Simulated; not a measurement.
Runs of the program on AlBW. The typed cell holds 6 atoms: a = 7.135 Å, b = 7.135 Å, c = 3.102 Å, α = 90.00°, β = 90.00°, γ = 154.07°.

```tsv
task	level	potentials or basis	cell	k mesh	cutoff (eV)	points for each segment of the path	mesh quality	gap on the mesh (eV)	pressure (GPa)	relaxed volume (Å³/atom)	largest force (eV/Å)
single point	PBE	built-in PAW	as given	4 × 4 × 4	420	-	coarse	none	6.1	-	(b)
band structure	PBE	PseudoDojo standard (PBE files)	as given	9 × 9 × 9	1034	14	not flagged	none	5.9	-	1.42
relaxation of cell and atoms	PBEsol	built-in PAW	relaxed	9 × 9 × 9	420	-	not flagged	none	0.0	(c)	-
band structure	LDA	built-in PAW	as given	9 × 9 × 9	420	14	not flagged	none	-4.4	-	(a)
relaxation of cell and atoms	BLYP+D3(BJ)	built-in PAW	relaxed	9 × 9 × 9	420	-	not flagged	none	0.0	11.27	-
```

Alike in all rows: no spin polarisation; smearing fermi-dirac 0.05 eV.

Estimate the missing entries.

(a) 1.16; (b) 1.07; (c) 11.48.

Caveats: some runs use coarse meshes; forces of over 1 eV/Å show positions far from the minimum, so gaps and moduli don't describe the material at rest (some runs); the PAW data sets come from PBE, with cores solved anew for the run's functional, which leaves a small shift of forces and pressure (some runs); spin-orbit coupling is left out, which moves the levels of the heavy elements (some runs); the plane-wave basis is chosen anew once the cell has moved, so the energies of steps on either side of that aren't comparable (some runs); pairwise dispersion overbinds metals, which lowers pressure and volume (some runs).

A k mesh can miss the band edges, and the runs leave out spin-orbit coupling on W.

A gap of «none» marks a metal or a gap under the smearing width.

Wall time of the runs with 6 atoms in the input: PBE single point, 2.2 s; LDA band structure, 47 s; PBE band structure, 2.4 min; BLYP+D3(BJ) cell relaxation, 2.8 min; PBEsol cell relaxation, 2.9 min. They ran on 2 threads of AMD EPYC 7R43 (Zen 3). Launch command: `dft run input.yaml --threads 2 --pin off --max-ram 5632MiB --backend cpu --events-out ev --progress --plain --runs-dir out`. Each time covers all that its run computed. The hosts were shared, so the times are rough. The program was a development build.
